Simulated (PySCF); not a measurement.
**1,1,2,2-tetrabromoethane (C2H2Br4): electronic excitations at several levels of theory**

Aim: compute the electronic excitations of 1,1,2,2-tetrabromoethane (C2H2Br4) (`BrC(Br)C(Br)Br`) at several levels, and see how far they spread and what each costs.

The runs use PySCF 2.14.0, with density-fitted response routines of our own; the level of theory stands in each step. All values are computed, except where a source is named. Atoms count from 0, in the outputs and in this text.

**Measured values to compare with.**

From Muller, Mokrushina, Arlt, J. Chem. Eng. Data 57 (2012) 1231, supporting information: dipole moment (phase not stated) 1.3 D.

How close the calculation comes is told below.

### Step 1. Starting geometry

8 atoms, charge 0, multiplicity 1; geometry from: MMFF94s.

Bonds of the start (Å): Br0–C1 1.95, C1–Br2 1.96, C1–C3 1.52, C3–Br4 1.96, C3–Br5 1.95, C1–H6 1.10, C3–H7 1.10.

### Step 2. Optimising the geometry at PBE0-D3(BJ)/def2-SVP

The job: settings as JSON, then the geometry in Å.

```
{"job": {"xc": "PBE0", "basis": "def2-SVP", "d3": "d3bj", "grid": 1, "kind": "geom"}, "charge": 0, "multiplicity": 1}
Br    -1.378417     1.805045     0.351041
C     -0.688058     0.108220    -0.323328
Br    -1.916182    -1.369026     0.060391
C      0.721195    -0.223187     0.140507
Br     2.031207     0.969945    -0.695008
Br     0.937825    -0.276408     2.079792
H     -0.727814     0.205531    -1.413379
H      1.020244    -1.220119    -0.200017
```

On the command line:

```console
> OMP_NUM_THREADS=1 python probes_run.py task.json out
```

This one command runs all jobs of the session in turn.

Output:

```text
step   0  E = -10371.45257457  max force = 0.009597
step   1  E = -10371.44973276  max force = 0.020080
step   2  E = -10371.45259857  max force = 0.013886
step   3  E = -10371.45402007  max force = 0.004195
step   4  E = -10371.45424786  max force = 0.000567
step   5  E = -10371.45427593  max force = 0.000621
step   6  E = -10371.45428141  max force = 0.000353
optimisation converged
```

It took 2.6 min on 1 thread of Arm Neoverse V1, shared host; peak memory 0.95 GiB.

Step by step: (the energy doesn't fall at every step)

| step | energy from step 0 (eV) | largest force component (eV/Å) |
| --- | --- | --- |
| 0 | 0.0000 | 0.4935 |
| 1 | 0.0773 | 1.0326 |
| 2 | -0.0007 | 0.7140 |
| 3 | -0.0393 | 0.2157 |
| 4 | -0.0455 | 0.0292 |
| 5 | -0.0463 | 0.0319 |
| 6 | -0.0464 | 0.0182 |

Close pairs (by a distance rule), those that changed most:

| bond | before (Å) | after (Å) | change (Å) |
| --- | --- | --- | --- |
| C3–Br5 | 1.952 | 1.924 | -0.028 |
| Br0–C1 | 1.952 | 1.924 | -0.028 |
| C1–Br2 | 1.959 | 1.936 | -0.023 |
| C3–Br4 | 1.959 | 1.936 | -0.023 |
| C3–H7 | 1.095 | 1.097 | +0.002 |
| C1–H6 | 1.095 | 1.097 | +0.002 |
| C1–C3 | 1.520 | 1.519 | -0.001 |

The end geometry stands in the next job.

| at the end point | value |
| --- | --- |
| point group (found at 0.08 Å tolerance) | C2 |
| rotational constants (GHz, main isotopes) | 0.693, 0.451, 0.377 |
| dipole moment (D) | 1.42 |

### Step 3. TDDFT and polarisability: HF/def2-SVPD

The job: settings as JSON, then the geometry in Å.

```
{"job": {"kind": "uv", "xc": "HF", "basis": "def2-SVPD", "ip": true}, "charge": 0, "multiplicity": 1}
Br     0.793682    -0.497037     2.062197
C      0.694820    -0.288311     0.152002
Br     2.080762     0.885178    -0.518136
C     -0.662555     0.181726    -0.341793
Br    -1.986479    -1.197815    -0.038123
Br    -1.209657     1.874638     0.390786
H      0.901580    -1.275853    -0.277964
H     -0.612151     0.317468    -1.428963
```

Method: TDDFT HF/def2-SVPD, vertical, gas phase, core orbitals frozen in the response.

Output:

```text
final grid: 85456 points
cycle   1  E = -10364.9980172637  dE = -3.252e+00  |g| = 8.380e-01  |ddm| = 3.898e+00
cycle   2  E = -10365.0464954238  dE = -4.848e-02  |g| = 8.450e-01  |ddm| = 3.003e+00
cycle   3  E = -10365.2268404026  dE = -1.803e-01  |g| = 6.897e-02  |ddm| = 1.406e+00
cycle   4  E = -10365.2298075671  dE = -2.967e-03  |g| = 2.280e-02  |ddm| = 3.636e-01
cycle   5  E = -10365.2300771072  dE = -2.695e-04  |g| = 6.515e-03  |ddm| = 7.670e-02
cycle   6  E = -10365.2301152617  dE = -3.815e-05  |g| = 1.936e-03  |ddm| = 3.324e-02
cycle   7  E = -10365.2301179040  dE = -2.642e-06  |g| = 5.856e-04  |ddm| = 7.601e-03
cycle   8  E = -10365.2301180745  dE = -1.705e-07  |g| = 1.292e-04  |ddm| = 1.919e-03
cycle   9  E = -10365.2301180864  dE = -1.197e-08  |g| = 3.698e-05  |ddm| = 4.966e-04
cycle  10  E = -10365.2301180878  dE = -1.321e-09  |g| = 1.395e-05  |ddm| = 1.395e-04
cycle  11  E = -10365.2301180880  dE = -1.910e-10  |g| = 5.773e-06  |ddm| = 6.284e-05
converged SCF energy = -10365.2301180880

Static polarisability (au): isotropic 103.896, principal 93.900 98.978 118.809

Singlet excitations
state   eV       nm        f      main configurations
  1   6.3680    194.7   0.01596   H-1->L 0.26, H-1->L+6 0.13
  2   6.4004    193.7   0.01047   H->L 0.28, H->L+6 0.14
  3   6.5236    190.1   0.00124   H-2->L 0.31, H-2->L+6 0.16
  4   6.5762    188.5   0.00025   H-3->L 0.15, H-5->L+1 0.12, H-5->L+7 0.09
  5   6.5937    188.0   0.00101   H-5->L 0.10, H->L+1 0.09
  6   6.7621    183.4   0.00035   H-6->L 0.15, H-4->L 0.12, H-2->L+15 0.12
  7   6.9033    179.6   0.00815   H-7->L 0.15
  8   6.9398    178.7   0.00047   H-4->L 0.12, H-5->L+1 0.09
  9   8.6574    143.2   0.06956   H-1->L+1 0.24, H-3->L+4 0.09
 10   8.6764    142.9   0.01836   H-1->L+4 0.28, H->L+2 0.12

Triplet excitations (Tamm-Dancoff, eV): 5.4811 5.4843 5.6723 5.7298
Vertical ionisation energy (delta-SCF) = 10.3802 eV
```

Run time: 2.6 min. Hardware: 1 thread of Arm Neoverse V1, shared host; peak memory 0.87 GiB.

Frontier orbitals and where they lie:

| orbital | eV | atoms |
| --- | --- | --- |
| HOMO−3 | -11.69 | Br4 39 %, Br2 39 %, C3 5 % |
| HOMO−2 | -11.40 | Br0 44 %, Br5 44 % |
| HOMO−1 | -11.21 | Br5 25 %, Br0 25 %, Br4 22 % |
| HOMO | -11.13 | Br0 26 %, Br5 26 %, Br2 22 % |
| LUMO | 1.53 | Br5 30 %, Br0 30 %, Br4 13 % |
| LUMO+1 | 1.58 | Br2 41 %, Br4 40 %, Br0 5 % |
| LUMO+2 | 1.93 | Br0 42 %, Br5 42 %, Br4 7 % |

With each of the 10 states as a Gaussian band of 0.4 eV half-width at 1/e, the curve within the window shown has maxima at 193 nm (ε 1,200), 143 nm (ε 3,600) L/(mol cm). Beyond the last state computed it falls off for lack of states. The curve at chosen wavelengths:

nm, ε (L/mol/cm) and a bar:
```
      138       1915 ################
      141       3232 ############################
      144       3483 ##############################
      147       2527 ######################
      150       1294 ###########
      153        487 ####
      156        140 #
      159         34 
      162         17 
      165         38 
      168         94 #
      171        188 #
      174        317 ###
      178        522 ####
      181        694 ######
      184        879 #######
      187       1060 #########
      190       1193 ##########
      193       1235 ###########
      196       1163 ##########
      199        994 ########
      202        774 #######
      205        552 #####
      208        362 ###
      211        220 ##
      214        125 #
```

Further results of this job:

| property | computed | measured |
| --- | --- | --- |
| dipole moment (D) | 1.49 | 1.30 |
| polarisability (Å³) | 15.40 | – |
| HOMO–LUMO gap (eV) | 12.66 | – |
| −ε(HOMO) (eV) | 11.13 | – |

Measured: unstated (gas or solution; conformer average); Muller, Mokrushina, Arlt, J. Chem. Eng. Data 57 (2012) 1231, supporting information.

### Step 4. TDDFT and polarisability: LDA/def2-SVPD

The job, as its differences from that of step 3:

```diff
@@ -1,2 +1,2 @@
-{"job": {"kind": "uv", "xc": "HF", "basis": "def2-SVPD", "ip": true}, "charge": 0, "multiplicity": 1}
+{"job": {"kind": "uv", "xc": "LDA", "basis": "def2-SVPD", "ip": true}, "charge": 0, "multiplicity": 1}
 Br     0.793682    -0.497037     2.062197
```

With the program's defaults for keys left out, this is: TDDFT LDA/def2-SVPD, vertical, gas phase, core orbitals frozen in the response.

Output:

```text
coarse grid: 44632 points
cycle   1  E = -10357.8391287307  dE = -3.700e+00  |g| = 4.635e-01  |ddm| = 4.332e+00
cycle   2  E = -10357.8035243796  dE =  3.560e-02  |g| = 5.177e-01  |ddm| = 1.584e+00
cycle   3  E = -10357.8281614515  dE = -2.464e-02  |g| = 3.654e-01  |ddm| = 1.142e+00
cycle   4  E = -10357.8625685800  dE = -3.441e-02  |g| = 1.833e-02  |ddm| = 4.507e-01
cycle   5  E = -10357.8626251537  dE = -5.657e-05  |g| = 8.632e-03  |ddm| = 5.576e-02
cycle   6  E = -10357.8626464558  dE = -2.130e-05  |g| = 2.628e-03  |ddm| = 1.885e-02
cycle   7  E = -10357.8626480898  dE = -1.634e-06  |g| = 3.532e-04  |ddm| = 4.576e-03
final grid: 85456 points
cycle   8  E = -10357.8625899682  dE =  1.000e-09  |g| = 5.108e-04  |ddm| = 3.882e-03
cycle   9  E = -10357.8625898227  dE =  1.454e-07  |g| = 9.384e-04  |ddm| = 1.991e-03
cycle  10  E = -10357.8625900111  dE = -1.884e-07  |g| = 2.514e-04  |ddm| = 1.451e-03
cycle  11  E = -10357.8625900286  dE = -1.743e-08  |g| = 2.425e-05  |ddm| = 3.603e-04
cycle  12  E = -10357.8625900287  dE = -1.673e-10  |g| = 5.482e-06  |ddm| = 4.293e-05
converged SCF energy = -10357.8625900287

Static polarisability (au): isotropic 115.239, principal 102.204 111.248 132.263

Singlet excitations
state   eV       nm        f      main configurations
  1   4.5041    275.3   0.00095   H->L 0.81, H-1->L+1 0.17
  2   4.5349    273.4   0.00228   H-1->L 0.49, H->L+1 0.48
  3   4.6330    267.6   0.00746   H-1->L 0.44, H->L+1 0.37, H-2->L 0.16
  4   4.6421    267.1   0.00127   H-2->L+1 0.85, H-1->L+1 0.11
  5   4.7057    263.5   0.00761   H-1->L+1 0.53, H-3->L 0.25, H-2->L+1 0.10
  6   4.7103    263.2   0.01649   H-2->L 0.80, H->L+1 0.13
  7   4.8930    253.4   0.00903   H-3->L 0.72, H-1->L+1 0.17
  8   5.0103    247.5   0.00261   H-3->L+1 0.84, H-5->L+1 0.09
  9   5.1326    241.6   0.01619   H-4->L 0.91
 10   5.1614    240.2   0.00046   H-5->L 0.95

Triplet excitations (Tamm-Dancoff, eV): 4.2649 4.3336 4.4011 4.4203
Vertical ionisation energy (delta-SCF) = 9.5903 eV
```

Run time: 4.8 min. Hardware: 1 thread of Arm Neoverse V1, shared host; peak memory 0.85 GiB.

Key values: HOMO -7.10 eV, LUMO -2.73 eV; lowest singlet 4.50 eV.

### Step 5. TDDFT and polarisability: PBE/def2-SVPD

The job, as its differences from that of step 4:

```diff
@@ -1,2 +1,2 @@
-{"job": {"kind": "uv", "xc": "LDA", "basis": "def2-SVPD", "ip": true}, "charge": 0, "multiplicity": 1}
+{"job": {"kind": "uv", "xc": "PBE", "basis": "def2-SVPD", "ip": true}, "charge": 0, "multiplicity": 1}
 Br     0.793682    -0.497037     2.062197
```

Method: TDDFT PBE/def2-SVPD, vertical, gas phase, core orbitals frozen in the response.

Output:

```text
coarse grid: 44632 points
cycle   1  E = -10371.0824415495  dE = -3.698e+00  |g| = 3.867e-01  |ddm| = 4.406e+00
cycle   2  E = -10371.0425854604  dE =  3.986e-02  |g| = 4.950e-01  |ddm| = 1.496e+00
cycle   3  E = -10371.0787511024  dE = -3.617e-02  |g| = 2.996e-01  |ddm| = 1.057e+00
cycle   4  E = -10371.1013845963  dE = -2.263e-02  |g| = 1.496e-02  |ddm| = 3.666e-01
cycle   5  E = -10371.1014198860  dE = -3.529e-05  |g| = 6.753e-03  |ddm| = 4.391e-02
cycle   6  E = -10371.1014327902  dE = -1.290e-05  |g| = 2.081e-03  |ddm| = 1.474e-02
cycle   7  E = -10371.1014338588  dE = -1.069e-06  |g| = 2.777e-04  |ddm| = 3.687e-03
final grid: 85456 points
cycle   8  E = -10371.1013585751  dE = -2.767e-08  |g| = 3.907e-04  |ddm| = 4.944e-03
cycle   9  E = -10371.1013585111  dE =  6.401e-08  |g| = 6.578e-04  |ddm| = 1.449e-03
cycle  10  E = -10371.1013585997  dE = -8.856e-08  |g| = 1.830e-04  |ddm| = 1.021e-03
cycle  11  E = -10371.1013586090  dE = -9.331e-09  |g| = 1.912e-05  |ddm| = 2.676e-04
cycle  12  E = -10371.1013586091  dE = -9.095e-11  |g| = 3.990e-06  |ddm| = 3.344e-05
converged SCF energy = -10371.1013586091

Static polarisability (au): isotropic 115.110, principal 102.103 111.028 132.200

Singlet excitations
state   eV       nm        f      main configurations
  1   4.5461    272.7   0.00105   H->L 0.82, H-1->L+1 0.17
  2   4.5776    270.8   0.00228   H-1->L 0.51, H->L+1 0.46
  3   4.6764    265.1   0.00803   H-1->L 0.40, H->L+1 0.39, H-2->L 0.18
  4   4.7029    263.6   0.00133   H-2->L+1 0.87, H-1->L+1 0.10
  5   4.7514    260.9   0.00822   H-1->L+1 0.55, H-3->L 0.24, H->L 0.10
  6   4.7560    260.7   0.01704   H-2->L 0.78, H->L+1 0.13
  7   4.9358    251.2   0.00946   H-3->L 0.74, H-1->L+1 0.17
  8   5.0577    245.1   0.00319   H-3->L+1 0.85, H-5->L+1 0.08
  9   5.1710    239.8   0.01572   H-4->L 0.91
 10   5.1913    238.8   0.00046   H-5->L 0.95

Triplet excitations (Tamm-Dancoff, eV): 4.2619 4.3194 4.4137 4.4331
Vertical ionisation energy (delta-SCF) = 9.4092 eV
```

It took 5.8 min on 1 thread of Arm Neoverse V1, shared host; peak memory 0.85 GiB.

In short: HOMO -6.95 eV, LUMO -2.53 eV; lowest singlet 4.55 eV.

(Continued in part 2 of 2.)
